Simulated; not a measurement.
# GaCS+ (triplet): the correlation ladder, cc-pVDZ

How much of the correlation energy of GaCS+ (triplet) does each wave-function method recover here?

Program: an electronic-structure code, Gaussian basis. Level of theory: cc-pVDZ, core rule «outside noble gas», up to 20 orbitals frozen. These are calculated values, not measurements.

To be run: UHF; CCSD(T) on ROHF; CCSD(T) on UHF; BCCD(T) on ROHF; CISD as a restricted active space (open shells left free, so some higher excitations enter); CCSDT(Q) on ROHF; CCSDT(Q) on UHF.

23 further runs of the same task are left out: 7 for a known fault of the program, 6 that didn't finish, 10 set aside as unsound or not needed. Runs told in other sessions of the task aren't counted.

### 1 What is computed

The geometry is a PBE0/def2-TZVP stationary point (not a proven minimum) of the parent state, kept for this charge and spin. No spin-orbit coupling is included. The filled d shell of Ga may be among the frozen orbitals whatever the setting's name suggests.

3 atoms, charge 1, spin multiplicity 3.

Atoms are counted from 1 here; the program's logs count them from 0.

Bond lengths: C1–S2 1.726 Å, C1–Ga3 1.874 Å, S2–Ga3 2.403 Å. Angles: S2–C1–Ga3 83.7°, C1–S2–Ga3 50.8°, C1–Ga3–S2 45.5°.

In the tables R marks a restricted open-shell determinant and U an unrestricted one; energies count from the table's Hartree-Fock row.

### 2 UHF

in.yaml

```yaml
crystal:
  periodic: [false, false, false]
  atoms:
    - {symbol: C, position_ang: [0.000000, -1.160693, 0.575194]}
    - {symbol: S, position_ang: [0.000000, 0.246092, 1.574708]}
    - {symbol: Ga, position_ang: [0.000000, 0.086769, -0.823279]}
basis:
  gaussian: {orbitals: cc-pVDZ}
total_charge: 1
magnetization: {spin_polarized: true, initial_magnetization: 2}
hamiltonian: {xc: hf}
output: {orbitals: {seedname: orbitals}}
```

Run with:

```sh
dft run in.yaml --threads 1 --pin off --events-out ev --progress --plain --max-ram 2393MiB
```

Log:

```text
Functional definition: HF
  name "HF"
  cite "Fock, Z. Phys. 61, 126 (1930) doi:10.1007/BF01340294"
  parent pbe
  exchange = exact_x
  correlation = 0
651 factors; integrals over basis functions are off by at most 1.1e-3 eV
mean field evaluation 1: about -64165.0167 eV, gradient 2.1e1 eV
mean field evaluation 2: about -64165.0903 eV, gradient 2.0e1 eV
mean field evaluation 4: about -64169.0654 eV, gradient 3.3e0 eV
mean field evaluation 8: about -64169.6274 eV, gradient 5.3e-1 eV
mean field evaluation 16: about -64169.6596 eV, gradient 1.8e-1 eV
mean field evaluation 32: about -64169.8025 eV, gradient 8.3e-1 eV
mean field evaluation 64: about -64169.5968 eV, gradient 4.9e0 eV
mean field evaluation 96: about -64170.8110 eV, gradient 2.7e-1 eV
mean field evaluation 128: about -64169.4854 eV, gradient 2.4e0 eV
mean field evaluation 160: about -64163.9701 eV, gradient 4.8e0 eV
mean field evaluation 192: about -64167.9533 eV, gradient 9.7e-1 eV
mean field evaluation 224: about -64166.3676 eV, gradient 5.9e0 eV
mean field evaluation 256: about -64167.9588 eV, gradient 2.2e0 eV
mean field evaluation 288: about -64168.6218 eV, gradient 1.1e0 eV
mean field -64170.92687782 eV, -2358.2380661433 hartree, gradient 2.7e-5 eV, S^2 2.363802; 2 other end points of the search recorded, 0 dependent functions left out
reference -64170.92687782 eV, -2358.2380661433 hartree; 27, 25 occupied and 32, 34 virtual orbitals, 651 factors
Total energy: -64170.92687782 eV, -2358.2380661433 hartree
```

It took 6.5 s on 1 thread of AMD EPYC 7B13, shared host.

From the report: ⟨S²⟩ of the determinant 2.364 (pure triplet: 2.00).

### 3 CCSD(T) on ROHF

in.yaml: that of step 2 with these lines changed.

```diff
@@ -9,4 +9,3 @@
 total_charge: 1
-magnetization: {spin_polarized: true, initial_magnetization: 2}
-hamiltonian: {xc: hf}
-output: {orbitals: {seedname: orbitals}}
+magnetization: {spin_polarized: false, initial_magnetization: 2}
+correlation: {method: ccsd_t, electrons: outside_noble_gas}
```

Same command.

Log:

```text
Functional definition: HF
  name "HF"
  cite "Fock, Z. Phys. 61, 126 (1930) doi:10.1007/BF01340294"
  parent pbe
  exchange = exact_x
  correlation = 0
651 factors; integrals over basis functions are off by at most 1.1e-3 eV
mean field evaluation 1: about -64165.1473 eV, gradient 2.6e1 eV
mean field evaluation 2: about -64165.2169 eV, gradient 2.5e1 eV
mean field evaluation 4: about -64168.7973 eV, gradient 4.3e0 eV
mean field evaluation 8: about -64169.3494 eV, gradient 1.0e0 eV
mean field evaluation 16: about -64169.3972 eV, gradient 4.2e-5 eV
mean field evaluation 32: about -64170.5921 eV, gradient 3.5e-6 eV
mean field evaluation 64: about -64167.3350 eV, gradient 1.5e1 eV
mean field evaluation 96: about -64169.3972 eV, gradient 1.6e-6 eV
mean field evaluation 128: about -64170.5849 eV, gradient 7.6e-1 eV
mean field evaluation 160: about -64169.3937 eV, gradient 6.2e-1 eV
mean field evaluation 192: about -64170.5902 eV, gradient 2.1e-1 eV
mean field evaluation 224: about -64167.7853 eV, gradient 1.7e-1 eV
mean field evaluation 256: about -64169.3972 eV, gradient 1.2e-2 eV
mean field evaluation 288: about -64167.7193 eV, gradient 2.7e-4 eV
mean field evaluation 320: about -64167.4805 eV, gradient 1.3e0 eV
mean field evaluation 352: about -64167.4795 eV, gradient 1.4e1 eV
mean field evaluation 384: about -64168.6918 eV, gradient 1.8e1 eV
mean field evaluation 416: about -64170.5921 eV, gradient 8.4e-3 eV
mean field evaluation 448: about -64167.2629 eV, gradient 3.6e0 eV
mean field evaluation 480: about -64167.7859 eV, gradient 1.6e-3 eV
mean field evaluation 512: about -64166.1563 eV, gradient 4.5e-3 eV
mean field evaluation 544: about -64165.6088 eV, gradient 8.5e-1 eV
mean field evaluation 576: about -64165.2446 eV, gradient 6.4e-1 eV
mean field evaluation 608: about -64164.0005 eV, gradient 1.5e0 eV
mean field evaluation 640: about -64164.3686 eV, gradient 2.1e0 eV
mean field evaluation 672: about -64165.7856 eV, gradient 3.3e0 eV
mean field evaluation 704: about -64170.5921 eV, gradient 1.8e-2 eV
mean field evaluation 736: about -64167.5381 eV, gradient 4.1e-2 eV
mean field evaluation 768: about -64166.9226 eV, gradient 5.2e0 eV
mean field evaluation 800: about -64167.5961 eV, gradient 7.2e-1 eV
mean field evaluation 832: about -64166.1696 eV, gradient 1.5e0 eV
mean field evaluation 864: about -64165.6657 eV, gradient 1.0e-3 eV
mean field evaluation 896: about -64170.5646 eV, gradient 1.2e0 eV
mean field evaluation 928: about -64169.3972 eV, gradient 9.5e-4 eV
mean field evaluation 960: about -64167.7129 eV, gradient 6.0e0 eV
mean field evaluation 992: about -64164.9733 eV, gradient 5.1e0 eV
mean field evaluation 1024: about -64166.3803 eV, gradient 7.2e0 eV
mean field evaluation 1056: about -64167.6625 eV, gradient 3.2e-1 eV
mean field -64170.59214572 eV, -2358.2257649656 hartree, gradient 1.9e-6 eV, S^2 2.000000; 16 other end points of the search recorded, 0 dependent functions left out
mean field evaluation 1088: about -64169.7232 eV, gradient 1.5e-4 eV
mean field evaluation 1120: about -64170.8740 eV, gradient 4.0e-1 eV
mean field evaluation 1152: about -64169.6810 eV, gradient 1.2e0 eV
mean field evaluation 1184: about -64168.7552 eV, gradient 5.6e0 eV
determinant -64170.59214572 eV, -2358.2257649656 hartree, with singles and doubles -64178.63652704 eV, -2358.5213905263 hartree
determinant -64169.39722349 eV, -2358.1818523836 hartree, with singles and doubles -64177.56360938 eV, -2358.4819615297 hartree
determinant -64167.78587065 eV, -2358.1226362588 hartree, with singles and doubles -64175.64703155 eV, -2358.4115285936 hartree
determinant -64167.71933161 eV, -2358.1201909942 hartree, with singles and doubles -64175.46371798 eV, -2358.4047919439 hartree
determinant -64167.53810620 eV, -2358.1135310833 hartree, with singles and doubles -64175.85843420 eV, -2358.4192974977 hartree
determinant -64167.26855060 eV, -2358.1036250976 hartree, with singles and doubles -64175.63556040 eV, -2358.4111070366 hartree
20 core orbitals not correlated: weight in the atoms' cores, before any rotation towards them, 0.981 or more for the frozen orbitals, at most 0.018 for the correlated occupied ones
reference -64170.59214572 eV, -2358.2257649656 hartree; 7, 5 occupied and 32, 34 virtual orbitals, 651 factors
second order -7.39324899 eV of doubles, -0.12937766 eV of singles
cycle   1  -8.04441945 eV  change   -3.8e-5 eV  update   1.9e-3
cycle   2  -8.04580551 eV  change   -1.4e-3 eV  update   1.3e-3
cycle   3  -8.04498473 eV  change    8.2e-4 eV  update   5.0e-4
cycle   4  -8.04553273 eV  change   -5.5e-4 eV  update   2.3e-4
cycle   5  -8.04575061 eV  change   -2.2e-4 eV  update   8.9e-5
cycle   6  -8.04587649 eV  change   -1.3e-4 eV  update   3.3e-5
cycle   7  -8.04584425 eV  change    3.2e-5 eV  update   1.6e-5
cycle   8  -8.04583827 eV  change    6.0e-6 eV  update   6.6e-6
perturbative correction -0.48415839 eV, -0.0177924926 hartree
Total energy: -64179.12214237 eV, -2358.5392365608 hartree
```

It took 24 s on 1 thread of AMD EPYC 7B13, shared host.

From the report: correlation -8.5300 eV; T1 0.041; largest double amplitude 0.10.

### 4 CCSD(T) on UHF

in.yaml: that of step 3 with these lines changed.

```diff
@@ -9,3 +9,3 @@
 total_charge: 1
-magnetization: {spin_polarized: false, initial_magnetization: 2}
+magnetization: {spin_polarized: true, initial_magnetization: 2}
 correlation: {method: ccsd_t, electrons: outside_noble_gas}
```

Same command.

Log:

```text
Functional definition: HF
  name "HF"
  cite "Fock, Z. Phys. 61, 126 (1930) doi:10.1007/BF01340294"
  parent pbe
  exchange = exact_x
  correlation = 0
651 factors; integrals over basis functions are off by at most 1.1e-3 eV
mean field evaluation 1: about -64165.0167 eV, gradient 2.1e1 eV
mean field evaluation 2: about -64165.0903 eV, gradient 2.0e1 eV
mean field evaluation 4: about -64169.0654 eV, gradient 3.3e0 eV
mean field evaluation 8: about -64169.6274 eV, gradient 5.3e-1 eV
mean field evaluation 16: about -64169.6596 eV, gradient 1.8e-1 eV
mean field evaluation 32: about -64169.7964 eV, gradient 5.8e-1 eV
mean field evaluation 64: about -64169.6621 eV, gradient 1.9e-1 eV
mean field evaluation 96: about -64169.6488 eV, gradient 3.6e-1 eV
mean field evaluation 128: about -64167.4240 eV, gradient 3.0e0 eV
mean field evaluation 160: about -64169.8987 eV, gradient 8.0e-1 eV
mean field evaluation 192: about -64170.8757 eV, gradient 7.8e-1 eV
mean field evaluation 224: about -64169.7204 eV, gradient 1.5e-1 eV
mean field evaluation 256: about -64170.7717 eV, gradient 1.6e0 eV
mean field evaluation 288: about -64164.5320 eV, gradient 1.6e1 eV
mean field evaluation 320: about -64169.6512 eV, gradient 5.6e-2 eV
mean field evaluation 352: about -64167.5042 eV, gradient 7.4e-1 eV
mean field evaluation 384: about -64167.4763 eV, gradient 4.0e-1 eV
mean field evaluation 416: about -64168.0017 eV, gradient 6.0e-1 eV
mean field evaluation 448: about -64169.8128 eV, gradient 9.3e-2 eV
mean field evaluation 480: about -64168.0047 eV, gradient 2.3e-4 eV
mean field evaluation 512: about -64167.9816 eV, gradient 3.4e-1 eV
mean field evaluation 544: about -64169.0467 eV, gradient 6.0e-3 eV
mean field evaluation 576: about -64167.5759 eV, gradient 7.4e-1 eV
mean field evaluation 608: about -64167.3598 eV, gradient 1.7e0 eV
mean field evaluation 640: about -64168.0349 eV, gradient 3.6e-3 eV
mean field evaluation 672: about -64166.8440 eV, gradient 3.6e0 eV
mean field evaluation 704: about -64168.7946 eV, gradient 1.3e0 eV
mean field evaluation 736: about -64168.7781 eV, gradient 2.8e-1 eV
mean field evaluation 768: about -64164.2060 eV, gradient 1.8e1 eV
mean field evaluation 800: about -64170.8471 eV, gradient 4.1e-1 eV
mean field evaluation 832: about -64167.9964 eV, gradient 1.5e-2 eV
mean field evaluation 864: about -64169.6495 eV, gradient 1.6e-1 eV
mean field evaluation 896: about -64167.5563 eV, gradient 3.0e0 eV
mean field evaluation 928: about -64167.4020 eV, gradient 3.3e0 eV
mean field evaluation 960: about -64168.6496 eV, gradient 2.6e-1 eV
mean field evaluation 992: about -64168.7006 eV, gradient 2.1e-1 eV
mean field evaluation 1024: about -64168.7911 eV, gradient 2.6e-1 eV
mean field evaluation 1056: about -64167.5201 eV, gradient 1.4e-1 eV
mean field evaluation 1088: about -64164.8881 eV, gradient 1.5e1 eV
mean field evaluation 1120: about -64169.5086 eV, gradient 1.1e1 eV
mean field evaluation 1152: about -64168.0349 eV, gradient 7.5e-4 eV
mean field -64170.92687782 eV, -2358.2380661433 hartree, gradient 2.6e-6 eV, S^2 2.363801; 22 other end points of the search recorded, 0 dependent functions left out
determinant -64170.92687782 eV, -2358.2380661433 hartree, with singles and doubles -64178.63760846 eV, -2358.5214302681 hartree
determinant -64169.81386289 eV, -2358.1971635991 hartree, with singles and doubles -64177.39724426 eV, -2358.4758477242 hartree
determinant -64169.72324374 eV, -2358.1938334066 hartree, with singles and doubles -64177.55569497 eV, -2358.4816706806 hartree
determinant -64169.65020825 eV, -2358.1911494021 hartree, with singles and doubles -64177.57909555 eV, -2358.4825306361 hartree
determinant -64169.04674435 eV, -2358.1689725128 hartree, with singles and doubles -64175.73880275 eV, -2358.4149011229 hartree
determinant -64168.46457251 eV, -2358.1475780922 hartree, with singles and doubles -64175.41993402 eV, -2358.4031829133 hartree
determinant -64168.03487535 eV, -2358.1317870129 hartree, with singles and doubles -64175.78504203 eV, -2358.4166003853 hartree
determinant -64168.00469014 eV, -2358.1306777268 hartree, with singles and doubles -64175.61543536 eV, -2358.4103674549 hartree
determinant -64167.99640657 eV, -2358.1303733113 hartree, with singles and doubles -64175.47738694 eV, -2358.4052942689 hartree
determinant -64167.79654032 eV, -2358.1230283622 hartree, with singles and doubles -64175.03466982 eV, -2358.3890247150 hartree
determinant -64167.52239825 eV, -2358.1129538270 hartree, with singles and doubles -64175.22977872 eV, -2358.3961948350 hartree
determinant -64167.42976605 eV, -2358.1095496564 hartree, with singles and doubles -64175.52562087 eV, -2358.4070668333 hartree
20 core orbitals not correlated: weight in the atoms' cores, before any rotation towards them, 0.978 or more for the frozen orbitals, at most 0.021 for the correlated occupied ones
reference -64170.92687782 eV, -2358.2380661433 hartree; 7, 5 occupied and 32, 34 virtual orbitals, 651 factors
second order -6.70797986 eV of doubles, -0.00000000 eV of singles
cycle   1  -7.71323254 eV  change   -2.5e-3 eV  update   5.0e-3
cycle   2  -7.71958860 eV  change   -6.4e-3 eV  update   3.6e-3
cycle   3  -7.72042503 eV  change   -8.4e-4 eV  update   1.8e-3
cycle   4  -7.72259630 eV  change   -2.2e-3 eV  update   9.4e-4
cycle   5  -7.72494373 eV  change   -2.3e-3 eV  update   3.1e-4
cycle   6  -7.72546743 eV  change   -5.2e-4 eV  update   1.4e-4
cycle   7  -7.72556125 eV  change   -9.4e-5 eV  update   6.1e-5
cycle   8  -7.72555235 eV  change    8.9e-6 eV  update   2.5e-5
cycle   9  -7.72557181 eV  change   -1.9e-5 eV  update   1.2e-5
cycle  10  -7.72558137 eV  change   -9.6e-6 eV  update   5.5e-6
perturbative correction -0.44122332 eV, -0.0162146578 hartree
Total energy: -64179.09368250 eV, -2358.5381906797 hartree
```

Wall time 53 s (1 thread of AMD EPYC 7B13, shared host).

From the report: ⟨S²⟩ of the determinant 2.364 (pure triplet: 2.00); correlation -8.1668 eV; T1 0.068; largest double amplitude 0.11.

### 5 BCCD(T) on ROHF

in.yaml: that of step 4 with these lines changed.

```diff
@@ -9,3 +9,3 @@
 total_charge: 1
-magnetization: {spin_polarized: true, initial_magnetization: 2}
-correlation: {method: ccsd_t, electrons: outside_noble_gas}
+magnetization: {spin_polarized: false, initial_magnetization: 2}
+correlation: {method: bccd_t, electrons: outside_noble_gas}
```

Same command.

Log:

```text
Functional definition: HF
  name "HF"
  cite "Fock, Z. Phys. 61, 126 (1930) doi:10.1007/BF01340294"
  parent pbe
  exchange = exact_x
  correlation = 0
651 factors; integrals over basis functions are off by at most 1.1e-3 eV
mean field evaluation 1: about -64165.1473 eV, gradient 2.6e1 eV
mean field evaluation 2: about -64165.2169 eV, gradient 2.5e1 eV
mean field evaluation 4: about -64168.7973 eV, gradient 4.3e0 eV
mean field evaluation 8: about -64169.3494 eV, gradient 1.0e0 eV
mean field evaluation 16: about -64169.3972 eV, gradient 4.2e-5 eV
mean field evaluation 32: about -64170.5921 eV, gradient 3.5e-6 eV
mean field evaluation 64: about -64167.3350 eV, gradient 1.5e1 eV
mean field evaluation 96: about -64169.3972 eV, gradient 1.6e-6 eV
mean field evaluation 128: about -64170.5849 eV, gradient 7.6e-1 eV
mean field evaluation 160: about -64169.3937 eV, gradient 6.2e-1 eV
mean field evaluation 192: about -64170.5902 eV, gradient 2.1e-1 eV
mean field evaluation 224: about -64167.7853 eV, gradient 1.7e-1 eV
mean field evaluation 256: about -64169.3972 eV, gradient 1.2e-2 eV
mean field evaluation 288: about -64167.7193 eV, gradient 2.7e-4 eV
mean field evaluation 320: about -64167.4805 eV, gradient 1.3e0 eV
mean field evaluation 352: about -64167.4795 eV, gradient 1.4e1 eV
mean field evaluation 384: about -64168.6918 eV, gradient 1.8e1 eV
mean field evaluation 416: about -64170.5921 eV, gradient 8.4e-3 eV
mean field evaluation 448: about -64167.2629 eV, gradient 3.6e0 eV
mean field evaluation 480: about -64167.7859 eV, gradient 1.6e-3 eV
mean field evaluation 512: about -64166.1563 eV, gradient 4.5e-3 eV
mean field evaluation 544: about -64165.6088 eV, gradient 8.5e-1 eV
mean field evaluation 576: about -64165.2446 eV, gradient 6.4e-1 eV
mean field evaluation 608: about -64164.0005 eV, gradient 1.5e0 eV
mean field evaluation 640: about -64164.3686 eV, gradient 2.1e0 eV
mean field evaluation 672: about -64165.7856 eV, gradient 3.3e0 eV
mean field evaluation 704: about -64170.5921 eV, gradient 1.8e-2 eV
mean field evaluation 736: about -64167.5381 eV, gradient 4.1e-2 eV
mean field evaluation 768: about -64166.9226 eV, gradient 5.2e0 eV
mean field evaluation 800: about -64167.5961 eV, gradient 7.2e-1 eV
mean field evaluation 832: about -64166.1696 eV, gradient 1.5e0 eV
mean field evaluation 864: about -64165.6657 eV, gradient 1.0e-3 eV
mean field evaluation 896: about -64170.5646 eV, gradient 1.2e0 eV
mean field evaluation 928: about -64169.3972 eV, gradient 9.5e-4 eV
mean field evaluation 960: about -64167.7129 eV, gradient 6.0e0 eV
mean field evaluation 992: about -64164.9733 eV, gradient 5.1e0 eV
mean field evaluation 1024: about -64166.3803 eV, gradient 7.2e0 eV
mean field evaluation 1056: about -64167.6625 eV, gradient 3.2e-1 eV
mean field -64170.59214572 eV, -2358.2257649656 hartree, gradient 1.9e-6 eV, S^2 2.000000; 16 other end points of the search recorded, 0 dependent functions left out
mean field evaluation 1088: about -64169.7232 eV, gradient 1.5e-4 eV
mean field evaluation 1120: about -64170.8740 eV, gradient 4.0e-1 eV
mean field evaluation 1152: about -64169.6810 eV, gradient 1.2e0 eV
mean field evaluation 1184: about -64168.7552 eV, gradient 5.6e0 eV
determinant -64170.59214572 eV, -2358.2257649656 hartree, with singles and doubles -64178.63652704 eV, -2358.5213905263 hartree
determinant -64169.39722349 eV, -2358.1818523836 hartree, with singles and doubles -64177.56360938 eV, -2358.4819615297 hartree
determinant -64167.78587065 eV, -2358.1226362588 hartree, with singles and doubles -64175.64703155 eV, -2358.4115285936 hartree
determinant -64167.71933161 eV, -2358.1201909942 hartree, with singles and doubles -64175.46371798 eV, -2358.4047919439 hartree
determinant -64167.53810620 eV, -2358.1135310833 hartree, with singles and doubles -64175.85843420 eV, -2358.4192974977 hartree
determinant -64167.26855060 eV, -2358.1036250976 hartree, with singles and doubles -64175.63556040 eV, -2358.4111070366 hartree
20 core orbitals not correlated: weight in the atoms' cores, before any rotation towards them, 0.981 or more for the frozen orbitals, at most 0.018 for the correlated occupied ones
reference -64170.59214572 eV, -2358.2257649656 hartree; 7, 5 occupied and 32, 34 virtual orbitals, 651 factors
second order -7.39324899 eV of doubles, -0.12937766 eV of singles
cycle   1  -8.00180178 eV  change    4.3e-2 eV  update   3.4e-2
cycle   2  -8.01274436 eV  change   -1.1e-2 eV  update   1.6e-2
cycle   3  -8.02030471 eV  change   -7.6e-3 eV  update   4.5e-3
cycle   4  -8.01475821 eV  change    5.5e-3 eV  update   2.3e-3
cycle   5  -8.01583182 eV  change   -1.1e-3 eV  update   1.3e-3
cycle   6  -8.01615654 eV  change   -3.2e-4 eV  update   5.4e-4
cycle   7  -8.01608093 eV  change    7.6e-5 eV  update   2.8e-4
cycle   8  -8.01608807 eV  change   -7.1e-6 eV  update   1.7e-4
cycle   9  -8.01604189 eV  change    4.6e-5 eV  update   1.0e-4
cycle  10  -8.01602557 eV  change    1.6e-5 eV  update   5.0e-5
cycle  11  -8.01603874 eV  change   -1.3e-5 eV  update   2.5e-5
cycle  12  -8.01603613 eV  change    2.6e-6 eV  update   1.2e-5
perturbative correction -0.51430418 eV, -0.0189003299 hartree
Total energy: -64179.12248602 eV, -2358.5392491897 hartree
```

Run time: 26 s. Hardware: 1 thread of AMD EPYC 7B13, shared host.

From the report: correlation -8.5303 eV; largest double amplitude 0.10.

### 6 CISD as a restricted active space (open shells left free, so some higher excitations enter)

in.yaml: that of step 5 with these lines changed.

```diff
@@ -10,2 +10,2 @@
 magnetization: {spin_polarized: false, initial_magnetization: 2}
-correlation: {method: bccd_t, electrons: outside_noble_gas}
+correlation: {active_space: {ras: {orbitals: [5, 2, 32], electrons: 12, max_holes: 2, max_particles: 2}, fixed_orbitals: true}}
```

Launched as before.

Log:

```text
Functional definition: HF
  name "HF"
  cite "Fock, Z. Phys. 61, 126 (1930) doi:10.1007/BF01340294"
  parent pbe
  exchange = exact_x
  correlation = 0
651 factors; integrals over basis functions are off by at most 1.1e-3 eV
mean field evaluation 1: about -64165.1473 eV, gradient 2.6e1 eV
mean field evaluation 2: about -64165.2169 eV, gradient 2.5e1 eV
mean field evaluation 4: about -64168.7973 eV, gradient 4.3e0 eV
mean field evaluation 8: about -64169.3494 eV, gradient 1.0e0 eV
mean field evaluation 16: about -64169.3972 eV, gradient 4.2e-5 eV
mean field evaluation 32: about -64170.5921 eV, gradient 3.5e-6 eV
mean field evaluation 64: about -64169.3972 eV, gradient 4.1e-3 eV
mean field evaluation 96: about -64161.8931 eV, gradient 2.6e1 eV
mean field evaluation 128: about -64170.5880 eV, gradient 4.2e-1 eV
mean field evaluation 160: about -64169.2728 eV, gradient 3.5e0 eV
mean field evaluation 192: about -64169.3972 eV, gradient 2.0e-4 eV
mean field -64170.59214572 eV, -2358.2257649656 hartree, gradient 1.9e-6 eV, S^2 2.000000; 13 other end points of the search recorded, 0 dependent functions left out
reference -64170.59214572 eV, -2358.2257649656 hartree; 27, 25 occupied and 32, 34 virtual orbitals, 651 factors
state -64177.81688723 eV, -2358.4912693190 hartree
Total energy: -64177.81688723 eV, -2358.4912693190 hartree
```

It took 9.5 s on 1 thread of AMD EPYC 7B13, shared host.

From the report: 116,355 determinants.

(Continued in part 2 of 2.)
